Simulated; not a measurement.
# C2H7AlSSi: single points with varied inputs, part 2 of 2

Gaussian basis; the settings change from run to run.

**7. r2SCAN50/def2-mTZVP**

Options: unrestricted orbitals, atoms shaken by 0.15 Å, a grid of angular degree 23.

File in.yaml:

```yaml
crystal:
  periodic: [false, false, false]
  atoms:
    - {symbol: Al, position_ang: [-1.103424, 0.673716, 1.359351]}
    - {symbol: Si, position_ang: [-0.608011, -0.591929, -0.497147]}
    - {symbol: C, position_ang: [1.131817, -1.157560, 0.259284]}
    - {symbol: S, position_ang: [1.114309, 0.848977, 0.130008]}
    - {symbol: C, position_ang: [0.066768, 0.579407, -1.463269]}
    - {symbol: H, position_ang: [-2.054287, 1.971753, 1.247608]}
    - {symbol: H, position_ang: [-0.668461, 0.247360, 2.813395]}
    - {symbol: H, position_ang: [-1.210471, -1.784293, -1.331343]}
    - {symbol: H, position_ang: [1.677291, -1.366836, -0.545711]}
    - {symbol: H, position_ang: [1.097580, -1.564479, 0.980703]}
    - {symbol: H, position_ang: [0.894057, 0.490540, -2.357837]}
    - {symbol: H, position_ang: [-0.678833, 1.274283, -1.309466]}
basis:
  gaussian: {orbitals: def2-mTZVP, final_grid: {core_spheres: 8, valence_spheres: 7, degree: 23}}
magnetization: {spin_polarized: true, initial_magnetization: 0}
hamiltonian: {xc: {name: r2SCAN50}}
output: {forces: true}
```

Started as:

```bash
$ dft run in.yaml --threads 4 --pin off --events-out ev --progress --plain --max-ram 10444MiB
```

The log of the run, shortened:

```text
Functional definition: r2SCAN50
  name "r2SCAN50"
  cite "Bursch, Neugebauer, Ehlert & Grimme, J. Chem. Phys. 156, 134105 (2022) doi:10.1063/5.0086040"
  cite "Furness, Kaplan, Ning, Perdew & Sun, J. Phys. Chem. Lett. 11, 8208 (2020) doi:10.1021/acs.jpclett.0c02405"
  cite "Furness, Kaplan, Ning, Perdew & Sun, J. Phys. Chem. Lett. 11, 9248 (2020) doi:10.1021/acs.jpclett.0c03077"
  parent r2scan
[...]
1170 factors; integrals over basis functions are off by at most 1.1e-3 eV
[...]
mean field -27489.21573013 eV, -1010.2100452226 hartree, gradient 6.3e-5 eV, S^2 0.000000; 0 other end points of the search recorded, 0 dependent functions left out
[...]
reference -27489.21574171 eV, -1010.2100456480 hartree; 31, 31 occupied and 94, 94 virtual orbitals, 1170 factors
Total energy: -27489.21574171 eV, -1010.2100456480 hartree
[...]
Atom 2 at     1.131817    -1.157560     0.259284 Å, force    -4.060672    12.967600   -16.201240 eV/Å
Atom 3 at     1.114309     0.848977     0.130008 Å, force     0.644217    -1.011215     0.207681 eV/Å
Atom 4 at     0.066768     0.579407    -1.463269 Å, force     6.765796     2.688082    -2.971346 eV/Å
Atom 5 at    -2.054287     1.971753     1.247608 Å, force     0.344381    -0.182891    -0.139630 eV/Å
Atom 6 at    -0.668461     0.247360     2.813395 Å, force     0.053638    -0.206058    -0.012599 eV/Å
Atom 7 at    -1.210471    -1.784293    -1.331343 Å, force     0.073031     0.823086     0.671093 eV/Å
Atom 8 at     1.677291    -1.366836    -0.545711 Å, force     2.707051    -1.416550    -2.338308 eV/Å
Atom 9 at     1.097580    -1.564479     0.980703 Å, force     0.308272    -9.033891    17.396848 eV/Å
Atom 10 at     0.894057     0.490540    -2.357837 Å, force    -3.088972     0.605776     2.212552 eV/Å
Atom 11 at    -0.678833     1.274283    -1.309466 Å, force    -0.843330     2.732076    -1.708654 eV/Å
Dipole moment:     0.281991    -0.116398    -0.416286 e Å
```

Wall time 4.5 s (4 threads, shared host).

Largest force 21.145 eV/Å, dipole 2.48 D, ⟨S²⟩ 0.000.

**8. B97M-V/6-31++G****

File in.yaml:

```yaml
crystal:
  periodic: [false, false, false]
  atoms:
    - {symbol: Al, position_ang: [-1.050215, 0.672468, 1.463573]}
    - {symbol: Si, position_ang: [-0.717511, -0.800038, -0.448311]}
    - {symbol: C, position_ang: [1.071212, -1.041616, 0.200021]}
    - {symbol: S, position_ang: [1.120640, 0.791868, 0.204548]}
    - {symbol: C, position_ang: [0.096240, 0.705268, -1.314405]}
    - {symbol: H, position_ang: [-1.781117, 2.068674, 1.233960]}
    - {symbol: H, position_ang: [-0.698323, 0.127767, 2.918137]}
    - {symbol: H, position_ang: [-1.309834, -1.875117, -1.307103]}
    - {symbol: H, position_ang: [1.834642, -1.406691, -0.490517]}
    - {symbol: H, position_ang: [1.233159, -1.444688, 1.198894]}
    - {symbol: H, position_ang: [0.755492, 0.526872, -2.166756]}
    - {symbol: H, position_ang: [-0.477385, 1.620034, -1.457941]}
basis:
  gaussian: {orbitals: "6-31++G**"}
hamiltonian: {xc: {name: B97M-V}}
```

Launched as before.

The log of the run, shortened:

```text
Functional definition: B97M-V
  name "B97M-V"
  cite "Mardirossian & Head-Gordon, J. Chem. Phys. 142, 074111 (2015) doi:10.1063/1.4907719"
  cite "Becke, J. Chem. Phys. 107, 8554 (1997) doi:10.1063/1.475007"
  cite "Vydrov & Van Voorhis, J. Chem. Phys. 133, 244103 (2010) doi:10.1063/1.3521275"
  # Of w^i u^j: cxij and so on, Table III.
[...]
  gx(w, u) = cx00 + cx01*u + cx02*u^2 + (cx10 + cx11*u)*w
  gss(w, u) = css00 + css02*u^2 + css10*w + (css32*w^3 + css42*w^4)*u^2
  gos(w, u) = cos00 + cos01*u + cos03*u^3 + cos10*w + cos32*w^3*u^2
[...]
      + integral(e_c_pw_mod_opposite_spin*gos(b97_w_opposite, b97_u_opposite)) + vv10(b, c)
1523 factors; their error is unknown
[...]
mean field -27490.57967243 eV, -1010.2601691775 hartree, gradient 7.8e-6 eV, S^2 0.000000; 0 other end points of the search recorded, 0 dependent functions left out
reference -27490.57981004 eV, -1010.2601742348 hartree; 31, 31 occupied and 118, 118 virtual orbitals, 1523 factors
Total energy: -27490.57981004 eV, -1010.2601742348 hartree
```

It took 7 s on 4 threads, shared host.

**9. BHLYP/def2-mTZVPP**

Set apart from the defaults: multiplicity 3, atoms shaken by 0.15 Å, the search for lower states set to off.

File in.yaml:

```yaml
crystal:
  periodic: [false, false, false]
  atoms:
    - {symbol: Al, position_ang: [-1.121854, 0.548517, 1.558025]}
    - {symbol: Si, position_ang: [-0.730809, -0.579465, -0.748313]}
    - {symbol: C, position_ang: [1.244240, -0.963144, 0.093035]}
    - {symbol: S, position_ang: [0.997599, 0.792458, 0.125010]}
    - {symbol: C, position_ang: [-0.053074, 0.646788, -1.036379]}
    - {symbol: H, position_ang: [-1.726445, 1.957756, 1.051889]}
    - {symbol: H, position_ang: [-1.052931, 0.007338, 3.144474]}
    - {symbol: H, position_ang: [-1.322831, -2.155496, -1.044134]}
    - {symbol: H, position_ang: [1.868929, -1.334232, -0.556477]}
    - {symbol: H, position_ang: [1.158024, -1.621413, 1.055539]}
    - {symbol: H, position_ang: [0.726327, 0.440909, -1.896508]}
    - {symbol: H, position_ang: [-0.392375, 1.590339, -1.430328]}
basis:
  gaussian: {orbitals: def2-mTZVPP}
magnetization: {spin_polarized: true, initial_magnetization: 2}
hamiltonian: {xc: {name: BHLYP}}
scf: {lower_state_search: off}
```

The command is unchanged.

The log of the run, shortened:

```text
Functional definition: BHLYP
  name "BHLYP"
  cite "Becke, J. Chem. Phys. 98, 1372 (1993) doi:10.1063/1.464304"
  cite "Becke, Phys. Rev. A 38, 3098 (1988) doi:10.1103/PhysRevA.38.3098"
  cite "Lee, Yang & Parr, Phys. Rev. B 37, 785 (1988) doi:10.1103/PhysRevB.37.785"
[...]
1370 factors; integrals over basis functions are off by at most 1.1e-3 eV
[...]
mean field -27486.06999837 eV, -1010.0944417128 hartree, gradient 4.3e-6 eV, S^2 2.011630; 0 other end points of the search recorded, 0 dependent functions left out
reference -27486.07020532 eV, -1010.0944493181 hartree; 32, 30 occupied and 117, 119 virtual orbitals, 1370 factors
Total energy: -27486.07020532 eV, -1010.0944493181 hartree
Checks for a lower state left out: stability, starts, cluster_reference, orbital_swaps, neighbouring_geometries, increment
```

Run time: 4 s. Hardware: 4 threads, shared host.

⟨S²⟩ 2.012.

**10. revPBE/def2-SVP**

File in.yaml:

```yaml
crystal:
  periodic: [false, false, false]
  atoms:
    - {symbol: Al, position_ang: [-1.050215, 0.672468, 1.463573]}
    - {symbol: Si, position_ang: [-0.717511, -0.800038, -0.448311]}
    - {symbol: C, position_ang: [1.071212, -1.041616, 0.200021]}
    - {symbol: S, position_ang: [1.120640, 0.791868, 0.204548]}
    - {symbol: C, position_ang: [0.096240, 0.705268, -1.314405]}
    - {symbol: H, position_ang: [-1.781117, 2.068674, 1.233960]}
    - {symbol: H, position_ang: [-0.698323, 0.127767, 2.918137]}
    - {symbol: H, position_ang: [-1.309834, -1.875117, -1.307103]}
    - {symbol: H, position_ang: [1.834642, -1.406691, -0.490517]}
    - {symbol: H, position_ang: [1.233159, -1.444688, 1.198894]}
    - {symbol: H, position_ang: [0.755492, 0.526872, -2.166756]}
    - {symbol: H, position_ang: [-0.477385, 1.620034, -1.457941]}
basis:
  gaussian: {orbitals: def2-SVP}
hamiltonian: {xc: {name: revPBE}}
output: {forces: true}
```

Same command.

The log of the run, shortened:

```text
Functional definition: revPBE
  name "revPBE"
  cite "Zhang & Yang, Phys. Rev. Lett. 80, 890 (1998) doi:10.1103/PhysRevLett.80.890"
  cite "Perdew, Burke & Ernzerhof, Phys. Rev. Lett. 77, 3865 (1996) doi:10.1103/PhysRevLett.77.3865"
[...]
1316 factors; their error is unknown
[...]
mean field -27482.18162122 eV, -1009.9515464881 hartree, gradient 2.5e-5 eV, S^2 0.000000; 0 other end points of the search recorded, 0 dependent functions left out
[...]
reference -27482.18167399 eV, -1009.9515484273 hartree; 31, 31 occupied and 86, 86 virtual orbitals, 1316 factors
Total energy: -27482.18167399 eV, -1009.9515484273 hartree
Atom 0 at    -1.050215     0.672468     1.463573 Å, force    -0.217815     0.013700     0.156046 eV/Å
Atom 1 at    -0.717511    -0.800038    -0.448311 Å, force    -0.659479    -0.372056    -0.004657 eV/Å
Atom 2 at     1.071212    -1.041616     0.200021 Å, force    -0.121833    -0.225098    -0.039961 eV/Å
Atom 3 at     1.120640     0.791868     0.204548 Å, force     0.783567     0.841860     0.466592 eV/Å
Atom 4 at     0.096240     0.705268    -1.314405 Å, force    -0.187995    -0.106496    -0.143014 eV/Å
Atom 5 at    -1.781117     2.068674     1.233960 Å, force    -0.109259     0.194975    -0.020108 eV/Å
Atom 6 at    -0.698323     0.127767     2.918137 Å, force     0.038669    -0.070098     0.209699 eV/Å
Atom 7 at    -1.309834    -1.875117    -1.307103 Å, force    -0.145607    -0.244792    -0.188581 eV/Å
Atom 8 at     1.834642    -1.406691    -0.490517 Å, force     0.451083    -0.232873    -0.370361 eV/Å
Atom 9 at     1.233159    -1.444688     1.198894 Å, force     0.125385    -0.260889     0.566658 eV/Å
Atom 10 at     0.755492     0.526872    -2.166756 Å, force     0.362633    -0.074312    -0.507901 eV/Å
Atom 11 at    -0.477385     1.620034    -1.457941 Å, force    -0.319349     0.536079    -0.124411 eV/Å
Dipole moment:     0.279468    -0.184476    -0.392409 e Å
```

Run time: 1.9 s. Hardware: 4 threads, shared host.

Largest force 1.241 eV/Å, dipole 2.48 D.

**11. The runs in one table**

| level | charge | multiplicity | geometry | functions | energy (eV) | time |
| --- | --- | --- | --- | --- | --- | --- |
| BHLYP/STO-3G | 0 | 1 | relaxed | 44 | -27181.150 | 0.71 s |
| PBE-QIDH/x2c-TZVPPall | 0 | 1 | shaken | 286 | -27537.626 | 36 s |
| B3LYP/x2c-TZVPPall | -1 | 2 | relaxed | 286 | -27559.092 | 24 s |
| B3LYP5/pcseg-2 | 0 | 1 | relaxed | 260 | -27495.064 | 12 s |
| HSE06/x2c-TZVPPall | 1 | 2 | scaled, point charge | 286 | -27532.092 | 28 s |
| r2SCAN50/def2-mTZVP | 0 | 1 | shaken | 125 | -27489.216 | 4.5 s |
| B97M-V/6-31++G** | 0 | 1 | relaxed | 149 | -27490.580 | 7 s |
| BHLYP/def2-mTZVPP | 0 | 3 | shaken | 149 | -27486.070 | 4 s |
| revPBE/def2-SVP | 0 | 1 | relaxed | 117 | -27482.182 | 1.9 s |

**12. What came out**

The summary covers parts 1 to 2.

```
                                         quantity                        value
                                             runs                            9
                                         quickest         BHLYP/STO-3G, 0.71 s
                                          slowest  PBE-QIDH/x2c-TZVPPall, 36 s
spread of total energies, same state and geometry                     313.9 eV
```

In words: Run time spans a factor of 51, from BHLYP/STO-3G to PBE-QIDH/x2c-TZVPPall. The jobs differ in tasks and options as well as level. The totals spread over 314 eV; they can't be compared across methods or bases. At the PBE0-D4/def2-TZVP geometry and in the same state, runs without warnings or point charges leave forces up to 1.24 eV/Å (revPBE/def2-SVP), against 21.1 eV/Å where the atoms were moved.
